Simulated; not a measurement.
# PdF4: a trial structure relaxed, part 3 of 3

Where does PdF4 go from the start given, structure listed in a database for this formula (P1, No. 1)?

DFT PBE, scalar-relativistic, plane waves, PAW. Earlier steps stand in the parts before.

## (4) Relaxing cell and atoms

Contents of input.yaml:

```yaml
crystal:
  lattice:
    - [0.0, 4.7345246329, 3.0532408661]
    - [4.6912029782, 0.0, 3.0532408661]
    - [4.6912029782, 4.7345246329, 0.0]
  atoms:
    - { symbol: Pd, position: [0.257222596, 0.257222596, 0.242777404] }
    - { symbol: Pd, position: [0.007222596, 0.007222596, 0.992777404] }
    - { symbol: F, position: [0.4193771118, 0.0133853471, 0.7766448803] }
    - { symbol: F, position: [0.0133853471, 0.4193771118, 0.7905926609] }
    - { symbol: F, position: [0.0101699334, 0.9966063127, 0.2927796647] }
    - { symbol: F, position: [0.9966063127, 0.0101699334, 0.7004440892] }
    - { symbol: F, position: [0.5495559108, 0.9572203353, 0.2533936873] }
    - { symbol: F, position: [0.9572203353, 0.5495559108, 0.2398300666] }
    - { symbol: F, position: [0.4733551197, 0.4594073391, 0.8306228882] }
    - { symbol: F, position: [0.4594073391, 0.4733551197, 0.2366146529] }
basis:
  ecutwfc: 420
kpoints:
  mp_grid: { grid: [6, 6, 6] }
hamiltonian:
  xc: pbe
scf:
  occupations: { method: gaussian, width: 0.02 }
output:
  forces: true
  stress: true
  eigenvalues: true
relax:
  adjacent_minimum: "off"
  f_tol: 0.01
  max_steps: 80
  cell: { stress_tol: 0.05 }
```

Started as:

```sh
> dft run input.yaml --threads 1 --pin off --max-ram 2560MiB --backend cpu --events-out ev --progress --plain --runs-dir out
```

What it wrote:

```text
Warning: RAYON_NUM_THREADS=1 ignored (pool sized by the plan → 1); use --threads N
Engine: dft, aarch64-unknown-linux-gnu
Pseudopotentials: kind: paw
Pseudopotential: Pd, paw, valence charge 18, recommended cutoff 420 eV (normal), Pd.paw
Pseudopotential: F, paw, valence charge 7, recommended cutoff 420 eV (normal), F.paw
Functional definition: PBE
  parameter kappa = 0.804
  parameter beta = 0.06672455060314922
  exchange = pbe_x(kappa = kappa, mu = beta*pi^2/3)
  correlation = pbe_c(beta = beta)
Crystal: 10 atoms, lattice volume = 135.629 Å³
Basis set: ecut = 420 eV, 2659 PW (Γ), exchange–correlation on 80×80×90 points (8 copies of the dense FFT grid, shifted against one another)
Bands: 56, of which v1, the nominal top of the filled ones, is band 46 counted from 1 (45 counted from 0)
Symmetry: 4 space group operations
Space group: Fdd2 (ITA 43), of the structure as read, at distance tolerance 5.1e-5 Å
k-points: 46 of 216 (time reversal used)
Non-local potential: Pd, projectors of the file, l = 0: 2, l = 1: 2, l = 2: 2, l = 3: 1
Non-local potential: F, projectors of the file, l = 0: 2, l = 1: 2, l = 2: 1
PAW form: soft (Blöchl's): semilocal exchange-correlation on the pseudo side does not see the compensation charge
PAW one-centre angular grid: Pd, 590 points (default); XC on 64 Gauss nodes
PAW one-centre angular grid: F, 110 points (default); XC on 64 Gauss nodes
Initial density: superposition of atomic densities (neutral atoms: chi_scale 0, normalization atom), corrected by the library's trained network
Initial wavefunctions: pseudopotential atomic-orbital guess
Functional: x = pbe(κ = 0.804, μ = 0.2195149727645171), c = pbe(β = 0.06672455060314922)
SCF iter   1: F=—  HF=-20402.293627 eV  |F-HF|=—  |Δ(HF+E_count)|=         —  Δρ=6.73e-3  dr2=2.29e-2  ethr=1.77e-3  ⟨swp⟩=6.5  Hψ=10195  notcnv=0  defer=2
preconditioner: auto → Resta (q_TF=auto, 2.557 Å⁻¹)  ε∞=4.6  [insulator: Δε(μ)=0.820 eV  Ē_g=14.598 eV  σ=0.020 eV  W_gap=1.00  n_scr=42 (ndim 8)  ℏωp=27.8 eV  f_vac=0.227  D(μ)=0.00/eV (n_scr^D=0)  ε∞_Penn≈4.6]
SCF iter   2: F=—  HF=-20402.292738 eV  |F-HF|=—  |Δ(HF+E_count)|=   8.89e-4  Δρ=2.93e-3  dr2=4.61e-3  ethr=2.49e-5  ⟨swp⟩=2.0  Hψ=4847  notcnv=0  defer=275
SCF iter   3: F=—  HF=-20402.293227 eV  |F-HF|=—  |Δ(HF+E_count)|=   4.89e-4  Δρ=1.58e-3  dr2=2.09e-3  ethr=5.02e-6  ⟨swp⟩=2.4  Hψ=4163  notcnv=0  defer=275
SCF iter   4: F=—  HF=-20402.293314 eV  |F-HF|=—  |Δ(HF+E_count)|=   8.72e-5  Δρ=4.26e-4  dr2=2.04e-4  ethr=2.27e-6  ⟨swp⟩=2.7  Hψ=3851  notcnv=0  defer=275
SCF iter   5: F=—  HF=-20402.293346 eV  |F-HF|=—  |Δ(HF+E_count)|=   3.19e-5  Δρ=1.82e-4  dr2=3.95e-5  ethr=2.21e-7  ⟨swp⟩=2.3  Hψ=3434  notcnv=0  defer=275
SCF iter   6: F=—  HF=-20402.293591 eV  |F-HF|=—  |Δ(HF+E_count)|=   2.45e-4  Δρ=1.16e-4  dr2=1.39e-5  ethr=4.29e-8  ⟨swp⟩=2.0  Hψ=3963  notcnv=0  defer=275
SCF iter   7: F=—  HF=-20402.293590 eV  |F-HF|=—  |Δ(HF+E_count)|=   6.32e-7  Δρ=2.87e-5  dr2=7.76e-7  ethr=1.51e-8  ⟨swp⟩=2.0  Hψ=3348  notcnv=0  defer=275
SCF iter   8: F=—  HF=-20402.293591 eV  |F-HF|=—  |Δ(HF+E_count)|=   8.25e-7  Δρ=9.58e-6  dr2=1.04e-7  ethr=8.43e-10  ⟨swp⟩=2.0  Hψ=3645  notcnv=0  defer=275
SCF iter   9: F=-20402.293591 eV  HF=-20402.293591 eV  |F-HF|=2.36e-10  |Δ(HF+E_count)|=   2.01e-8  Δρ=1.75e-6  dr2=4.04e-9  ethr=1.09e-10  ⟨swp⟩=9.9  Hψ=10277  notcnv=0
SCF 1 converged in 9 iterations: F = -20402.293591 eV  dr2 = 4.04e-9
relax step   1: F+E_penalty+E_count = -20402.29359097 eV  Δ(F+E_penalty+E_count) = +0.000e0 eV  max|allowed force component| = 8.516e-3 eV/Å  Δτ_max = 0.0000 Å  P = +0.010 GPa  Ω = 135.629 Å³  (9 SCF iters, dr2 threshold 1.00e-7 eV, accepted)
Crystal: 10 atoms, lattice volume = 135.745 Å³
Initial density: handed on by an earlier stage of this run
Initial wavefunctions: those handed on with the density
iter 1 solved again at ethr=2.13e-7 eV; its pass at ethr=3.10e-3 eV (dr2=1.96e-4 eV) is discarded
SCF iter   1: F=—  HF=-20402.292960 eV  |F-HF|=—  |Δ(HF+E_count)|=         —  Δρ=1.01e-3  dr2=1.74e-4  ethr=2.13e-7  ⟨swp⟩=2.4  Hψ=10262  notcnv=0
preconditioner: auto → Resta (q_TF=auto, 2.557 Å⁻¹)  ε∞=4.6  [insulator: Δε(μ)=0.799 eV  Ē_g=14.598 eV  σ=0.020 eV  W_gap=1.00  n_scr=42 (ndim 8)  ℏωp=27.8 eV  f_vac=0.231  D(μ)=0.00/eV (n_scr^D=0)  ε∞_Penn≈4.6]
SCF iter   2: F=—  HF=-20402.292962 eV  |F-HF|=—  |Δ(HF+E_count)|=   1.69e-6  Δρ=4.83e-4  dr2=3.82e-5  ethr=1.90e-7  ⟨swp⟩=1.2  Hψ=2882  notcnv=0
SCF iter   3: F=—  HF=-20402.292948 eV  |F-HF|=—  |Δ(HF+E_count)|=   1.37e-5  Δρ=1.39e-4  dr2=1.50e-5  ethr=4.15e-8  ⟨swp⟩=2.8  Hψ=4909  notcnv=0
SCF iter   4: F=—  HF=-20402.293215 eV  |F-HF|=—  |Δ(HF+E_count)|=   2.67e-4  Δρ=2.81e-5  dr2=3.14e-7  ethr=1.63e-8  ⟨swp⟩=2.6  Hψ=4120  notcnv=0
SCF iter   5: F=—  HF=-20402.293215 eV  |F-HF|=—  |Δ(HF+E_count)|=   1.55e-7  Δρ=1.10e-5  dr2=1.24e-7  ethr=3.42e-10  ⟨swp⟩=2.7  Hψ=4061  notcnv=0
SCF iter   6: F=-20402.293215 eV  HF=-20402.293215 eV  |F-HF|=3.48e-9  |Δ(HF+E_count)|=   9.63e-9  Δρ=4.94e-6  dr2=1.68e-8  ethr=2.22e-11  ⟨swp⟩=2.6  Hψ=8931  notcnv=0
SCF 2 converged in 6 iterations: F = -20402.293215 eV  dr2 = 1.68e-8
relax step   2: F+E_penalty+E_count = -20402.29321525 eV  Δ(F+E_penalty+E_count) = +3.757e-4 eV  max|allowed force component| = 2.977e-3 eV/Å  Δτ_max = 0.0027 Å  P = -0.004 GPa  Ω = 135.745 Å³  energy of the carried Pulay correction = -5.275e-4 eV  (6 SCF iters, dr2 threshold 2.04e-8 eV, accepted)
Crystal: 10 atoms, lattice volume = 135.801 Å³
iter 1 solved again at ethr=1.77e-6 eV; its pass at ethr=3.10e-3 eV (dr2=1.63e-3 eV) is discarded
SCF iter   1: F=—  HF=-20402.292949 eV  |F-HF|=—  |Δ(HF+E_count)|=         —  Δρ=2.98e-3  dr2=1.61e-3  ethr=1.77e-6  ⟨swp⟩=2.2  Hψ=10613  notcnv=0
preconditioner: auto → Resta (q_TF=auto, 2.557 Å⁻¹)  ε∞=4.6  [insulator: Δε(μ)=0.800 eV  Ē_g=14.597 eV  σ=0.020 eV  W_gap=1.00  n_scr=42 (ndim 8)  ℏωp=27.8 eV  f_vac=0.231  D(μ)=0.00/eV (n_scr^D=0)  ε∞_Penn≈4.6]
SCF iter   2: F=—  HF=-20402.292878 eV  |F-HF|=—  |Δ(HF+E_count)|=   7.06e-5  Δρ=1.41e-3  dr2=3.36e-4  ethr=1.75e-6  ⟨swp⟩=1.0  Hψ=2576  notcnv=0
SCF iter   3: F=—  HF=-20402.292926 eV  |F-HF|=—  |Δ(HF+E_count)|=   4.74e-5  Δρ=2.02e-4  dr2=3.20e-5  ethr=3.65e-7  ⟨swp⟩=2.0  Hψ=4324  notcnv=0
SCF iter   4: F=—  HF=-20402.292887 eV  |F-HF|=—  |Δ(HF+E_count)|=   3.86e-5  Δρ=1.08e-4  dr2=1.19e-5  ethr=3.48e-8  ⟨swp⟩=2.0  Hψ=3560  notcnv=0
SCF iter   5: F=—  HF=-20402.292895 eV  |F-HF|=—  |Δ(HF+E_count)|=   7.97e-6  Δρ=4.17e-5  dr2=1.81e-6  ethr=1.30e-8  ⟨swp⟩=1.0  Hψ=2576  notcnv=0
SCF iter   6: F=—  HF=-20402.293162 eV  |F-HF|=—  |Δ(HF+E_count)|=   2.67e-4  Δρ=1.50e-5  dr2=2.03e-7  ethr=1.96e-9  ⟨swp⟩=2.0  Hψ=3552  notcnv=0
SCF iter   7: F=—  HF=-20402.293162 eV  |F-HF|=—  |Δ(HF+E_count)|=   1.92e-8  Δρ=2.28e-6  dr2=4.25e-9  ethr=2.21e-10  ⟨swp⟩=2.9  Hψ=4427  notcnv=0
SCF iter   8: F=—  HF=-20402.293162 eV  |F-HF|=—  |Δ(HF+E_count)|=   4.21e-9  Δρ=7.52e-7  dr2=5.13e-10  ethr=4.62e-12  ⟨swp⟩=2.0  Hψ=3855  notcnv=0
SCF iter   9: F=-20402.293162 eV  HF=-20402.293162 eV  |F-HF|=8.73e-11  |Δ(HF+E_count)|=  3.78e-10  Δρ=2.64e-7  dr2=7.14e-11  ethr=1.00e-12  ⟨swp⟩=4.0  Hψ=8344  notcnv=0
SCF 3 converged in 9 iterations: F = -20402.293162 eV  dr2 = 7.14e-11
relax step   3: F+E_penalty+E_count = -20402.29316158 eV  Δ(F+E_penalty+E_count) = +5.367e-5 eV  max|allowed force component| = 4.189e-3 eV/Å  Δτ_max = 0.0079 Å  P = -0.002 GPa  Ω = 135.801 Å³  energy of the carried Pulay correction = -7.584e-4 eV  (9 SCF iters, accepted)
[... 13 lines left out ...]
relax step   4: F+E_penalty+E_count = -20402.29230140 eV  Δ(F+E_penalty+E_count) = +8.602e-4 eV  max|allowed force component| = 2.417e-2 eV/Å  Δτ_max = 0.0157 Å  P = -0.038 GPa  Ω = 136.013 Å³  energy of the carried Pulay correction = -1.755e-3 eV  (9 SCF iters, accepted)
[... 11 lines left out ...]
relax step   5: F+E_penalty+E_count = -20402.29317610 eV  Δ(F+E_penalty+E_count) = -8.747e-4 eV  max|allowed force component| = 2.730e-3 eV/Å  Δτ_max = 0.0120 Å  P = -0.010 GPa  Ω = 135.848 Å³  energy of the carried Pulay correction = -9.828e-4 eV  (7 SCF iters, dr2 threshold 3.65e-8 eV, accepted)
Initial wavefunctions: pseudopotential atomic-orbital guess (no wavefunctions were taken with the density)
iter 1 solved again at ethr=3.43e-7 eV; its pass at ethr=3.10e-3 eV (dr2=3.16e-4 eV) is discarded
SCF iter   1: F=—  HF=-20402.293833 eV  |F-HF|=—  |Δ(HF+E_count)|=         —  Δρ=9.39e-5  dr2=6.30e-7  ethr=3.43e-7  ⟨swp⟩=3.2  Hψ=17764  notcnv=0
SCF iter   2: F=—  HF=-20402.294296 eV  |F-HF|=—  |Δ(HF+E_count)|=   4.63e-4  Δρ=4.74e-5  dr2=1.98e-7  ethr=6.85e-10  ⟨swp⟩=2.0  Hψ=3954  notcnv=0
SCF iter   3: F=—  HF=-20402.294375 eV  |F-HF|=—  |Δ(HF+E_count)|=   7.82e-5  Δρ=1.68e-5  dr2=2.60e-7  ethr=2.15e-10  ⟨swp⟩=2.0  Hψ=4140  notcnv=0
SCF iter   4: F=—  HF=-20402.294377 eV  |F-HF|=—  |Δ(HF+E_count)|=   2.10e-6  Δρ=2.14e-6  dr2=2.08e-9  ethr=2.15e-10  ⟨swp⟩=3.0  Hψ=4100  notcnv=0
SCF iter   5: F=—  HF=-20402.294377 eV  |F-HF|=—  |Δ(HF+E_count)|=   4.38e-8  Δρ=7.71e-7  dr2=6.46e-10  ethr=2.27e-12  ⟨swp⟩=2.0  Hψ=3793  notcnv=0
SCF iter   6: F=—  HF=-20402.294377 eV  |F-HF|=—  |Δ(HF+E_count)|=  2.69e-10  Δρ=4.20e-7  dr2=2.01e-10  ethr=1.00e-12  ⟨swp⟩=2.9  Hψ=4478  notcnv=0
SCF iter   7: F=-20402.294377 eV  HF=-20402.294377 eV  |F-HF|=9.46e-11  |Δ(HF+E_count)|=  8.84e-10  Δρ=1.10e-7  dr2=1.82e-11  ethr=1.00e-12  ⟨swp⟩=4.0  Hψ=8155  notcnv=0
SCF 6 converged in 7 iterations: F = -20402.294377 eV  dr2 = 1.82e-11
relax step   6: F+E_penalty+E_count = -20402.29437674 eV  Δ(F+E_penalty+E_count) = -1.201e-3 eV  max|allowed force component| = 2.828e-3 eV/Å  Δτ_max = 0.0000 Å  P = +0.007 GPa  Ω = 135.848 Å³  stress off target by 3.31e-2 GPa  SCF on the basis re-selected at this cell (its energy is not comparable with the rows above)  (7 SCF iters)
basis re-selected at this cell: Δ(F+E_penalty+E_count) = -1.201e-3 eV, ΔP = +0.017 GPa vs the last step (what re-selecting the basis moved, of the pressure what is left beyond the Pulay correction that the steps carried, after the strain that the cell walked since its last selection, with what the two solves' SCF thresholds leave and, on support functions, any second-order correction that the steps lacked; it is no measure of the basis error at this ecutwfc). This SCF's stress stands 3.31e-2 GPa from its target on what of the cell is left free (relax.cell.stress_tol is 5.00e-2 GPa) and its largest allowed force component is 2.83e-3 eV/Å (relax.f_tol is 1.00e-2 eV/Å): within both
SCF converged after 7 iterations
Free energy (F): -20402.294377 eV
Harris-Foulkes:  -20402.294377 eV  (|F-HF|=9.46e-11)
Internal energy: -20402.294377 eV  (E = F + TS)
E sigma→0 (E₀):  -20402.294377 eV
Fermi energy:    3.163057 eV
--- Per-component energies (eV) ---
  E_band       = -1241.346605
  E_kinetic    = 2643.345937
  E_local      = -11574.804503  (includes V_loc(G=0)·N_el)
  E_nonlocal   = 1019.438861
  E_hartree    = 4532.722566
  E_xc         = -963.960083
  E_vxc        = -1225.764617  (∫ρ·V_xc dr)
  E_paw        = -9093.041695  (= ΣΔE_a)
  E_vpaw       = -1169.023742  (= ΣTr[D̂ρ^β])
  E_aug_tail   = 0.016384  (compensation charges beyond the density's cutoff)
  E_ewald      = -6966.011844
  E_smearing   = -0.000000  (= −TS)
  E_closure    = -0.000000  (closes the sum)
  Σ components = -20402.294377   (vs F -20402.294377, Δ=0.00e0)
--- Forces (eV/Å), atoms counted from 1 ---
  atom   1  Pd    -0.00000000    -0.00000000    -0.00113629
  atom   2  Pd     0.00000000     0.00000000    -0.00113629
  atom   3  F      0.00123797    -0.00123125    -0.00226019
  atom   4  F     -0.00123797     0.00123125    -0.00226019
  atom   5  F     -0.00138583    -0.00169486     0.00282844
  atom   6  F      0.00138583     0.00169486     0.00282844
  atom   7  F      0.00138583    -0.00169486     0.00282844
  atom   8  F     -0.00138583     0.00169486     0.00282844
  atom   9  F      0.00123797     0.00123125    -0.00226019
  atom  10  F     -0.00123797    -0.00123125    -0.00226019
  max |Σ_I F_I| component: 4.20e-7 eV/Å
--- Stress (GPa, compression-positive) ---
        0.033089       0.000000      -0.000000
        0.000000      -0.025491      -0.000000
       -0.000000      -0.000000       0.012709
  P = ⅓ Tr σ = 0.0068 GPa (0.068 kbar)
--- Band table (eV; the first three rows and the last of 46) ---
  k-point 0: bands = ["-83.0753", "-83.0748", "-48.7451", "-48.7449", "-48.7091", "-48.7089", "-48.6908", "-48.6887", "-19.8459", "-19.5107", "-19.3761", "-19.3745", "-18.3195", "-18.1270", "-18.1262", "-18.0557", "-4.1950", "-3.7980", "-3.2477", "-3.2443", "-2.6286", "-2.1355", "-2.1274", "-2.1259", "-2.0766", "-1.5552", "-1.0185", "-1.0085", "-0.8630", "-0.5714", "-0.3596", "0.2426", "0.2458", "0.2599", "0.6869", "0.6920", "0.7646", "0.9735", "1.2092", "1.2141", "1.8451", "2.1650", "2.1864", "2.1887", "2.2829", "2.7630", "3.5839", "4.5720", "4.5722", "4.7010", "9.4956", "15.2768", "15.2779", "15.6963", "15.7414", "16.3635"]
  k-point 1: bands = ["-83.0753", "-83.0748", "-48.7451", "-48.7448", "-48.7093", "-48.7090", "-48.6906", "-48.6887", "-19.8215", "-19.5137", "-19.3938", "-19.3756", "-18.3161", "-18.1364", "-18.1269", "-18.0563", "-4.1732", "-3.7967", "-3.2788", "-3.2099", "-2.5598", "-2.3121", "-2.0724", "-2.0352", "-1.7960", "-1.5999", "-1.0609", "-1.0405", "-0.8875", "-0.5640", "-0.3685", "-0.0054", "0.1864", "0.2309", "0.6086", "0.6989", "0.7983", "0.9465", "1.2531", "1.2634", "1.8889", "2.0645", "2.1955", "2.2379", "2.3354", "2.7353", "3.5846", "4.4328", "4.5554", "4.7738", "9.8299", "14.6953", "15.2004", "15.4733", "15.8367", "16.2060"]
  k-point 2: bands = ["-83.0752", "-83.0749", "-48.7451", "-48.7446", "-48.7098", "-48.7090", "-48.6902", "-48.6888", "-19.7649", "-19.5233", "-19.4340", "-19.3764", "-18.3096", "-18.1575", "-18.1276", "-18.0568", "-4.1195", "-3.8388", "-3.3408", "-3.0148", "-2.3796", "-2.3709", "-2.1051", "-1.8405", "-1.7530", "-1.3545", "-1.2608", "-1.1402", "-0.8946", "-0.6272", "-0.5143", "-0.1751", "0.1319", "0.1921", "0.4782", "0.6129", "0.6932", "0.9828", "1.3042", "1.3646", "1.9723", "1.9886", "2.2050", "2.2431", "2.4238", "2.6826", "3.6254", "4.1634", "4.5227", "4.8494", "10.7087", "13.5329", "15.0822", "15.1135", "15.7386", "15.9970"]
  k-point 45: bands = ["-83.0750", "-83.0750", "-48.7451", "-48.7451", "-48.7089", "-48.7089", "-48.6897", "-48.6897", "-19.6629", "-19.6629", "-19.3759", "-19.3759", "-18.2090", "-18.2090", "-18.1326", "-18.1326", "-4.1022", "-4.1022", "-3.2324", "-3.2324", "-1.9550", "-1.9550", "-1.7483", "-1.7483", "-1.7385", "-1.7385", "-0.9724", "-0.9724", "-0.9499", "-0.9499", "-0.3679", "-0.3679", "-0.0675", "-0.0675", "0.4911", "0.4911", "0.7331", "0.7331", "1.4177", "1.4177", "2.1923", "2.1923", "2.2742", "2.2742", "2.3337", "2.3337", "3.7031", "3.7031", "4.5713", "4.5713", "13.0731", "13.0731", "13.9175", "13.9175", "15.0408", "15.0408"]
--- Relaxed structure (5 steps of the walk, 5 accepted, 1 SCFs on fresh bases) ---
  F+E_penalty+E_count = -20402.29437674 eV   max|allowed force component| = 2.828e-3 eV/Å   (the final SCF, on the basis selected at the relaxed cell)
  cell:  # Å, volume = 135.8481 Å³
    - [8.633775906482506e-20, 4.716111506780549, 3.0645465223835195]
    - [4.699733667346722, 1.0127811412775732e-18, 3.0645465223835195]
    - [4.699733667346722, 4.716111506780549, -1.437819517418788e-18]
  atoms:
    - { symbol: Pd, position: [0.25729943367236213, 0.257299433672362, 0.24270056632763792] }
    - { symbol: Pd, position: [0.007299433672362076, 0.007299433672362076, 0.9927005663276379] }
    - { symbol: F, position: [0.41903919300557446, 0.012850885738321466, 0.7824866326880634] }
    - { symbol: F, position: [0.0128508857383213, 0.4190391930055746, 0.7856232885680408] }
    - { symbol: F, position: [0.005081437083210016, 1.0024903514505321, 0.2927685255974094] }
    - { symbol: F, position: [1.0024903514505321, 0.005081437083209961, 0.6996596858688487] }
    - { symbol: F, position: [0.550340314131151, 0.9572314744025906, 0.24750964854946822] }
    - { symbol: F, position: [0.9572314744025903, 0.5503403141311514, 0.24491856291678993] }
    - { symbol: F, position: [0.4675133673119366, 0.46437671143195935, 0.8309608069944252] }
    - { symbol: F, position: [0.46437671143195947, 0.4675133673119365, 0.2371491142616784] }
```

Run time: 2.6 min. Hardware: 1 thread of Arm Neoverse V2, shared host; peak memory 0.52 GiB.

The steps of the relaxation:

```
step  E - E(step 1) (eV/cell)  largest force component (eV/Å)  pressure (GPa)  volume (Å³)
   1                   0.0000                          0.0085            0.01       135.63
   2                   0.0004                          0.0030            0.00       135.75
   3                   0.0004                          0.0042            0.00       135.80
   4                   0.0013                          0.0242           -0.04       136.01
   5                   0.0004                          0.0027           -0.01       135.85
   6                  -0.0008                          0.0028            0.01       135.85
```

Step 1 is the start. Step 6 repeats the geometry before it on a plane-wave basis chosen anew for that cell, so its energy need not be comparable with the rows above.

Lengths and angles in the start's conventional setting:

|  | before | after | change |
| --- | --- | --- | --- |
| a (Å) | 9.382 | 9.399 | +0.2 % |
| b (Å) | 9.469 | 9.432 | -0.4 % |
| c (Å) | 6.106 | 6.129 | +0.4 % |
| volume (Å³/atom) | 13.56 | 13.58 | +0.2 % |
| shortest distance (Å) | 1.861 | 1.861 | 0.0 % |
| space group (0.01 Å) | Fdd2 | Fdd2 | same |

Forces and stress were held to the start's 4 operations: a distortion of lower symmetry was not tested.

## (5) Results

This closing draws on all 3 parts. Changes of volume or cell count from the first structure of part 1.

Formation energies count from the elements, computed with the same settings in runs not shown here.

```
                          quantity                                                                      value
               cell (conventional)  a = 9.399 Å, b = 9.432 Å, c = 6.129 Å, α = 90.00°, β = 90.00°, γ = 90.00°
                       space group                                                              Fdd2 (No. 43)
                            volume                                                              13.58 Å³/atom
                   gap on the mesh                                                                    0.80 eV
formation energy from the elements                                                             -1.184 eV/atom
```

The structure ended in another space group than at the start: P1 to Fdd2. With -1.18 eV/atom it lies under the elements, which doesn't yet make it stable against other compounds of them.

The gaps are Kohn-Sham values of a semilocal functional, not quasiparticle or optical gaps. Such gaps usually fall short of the measured ones.
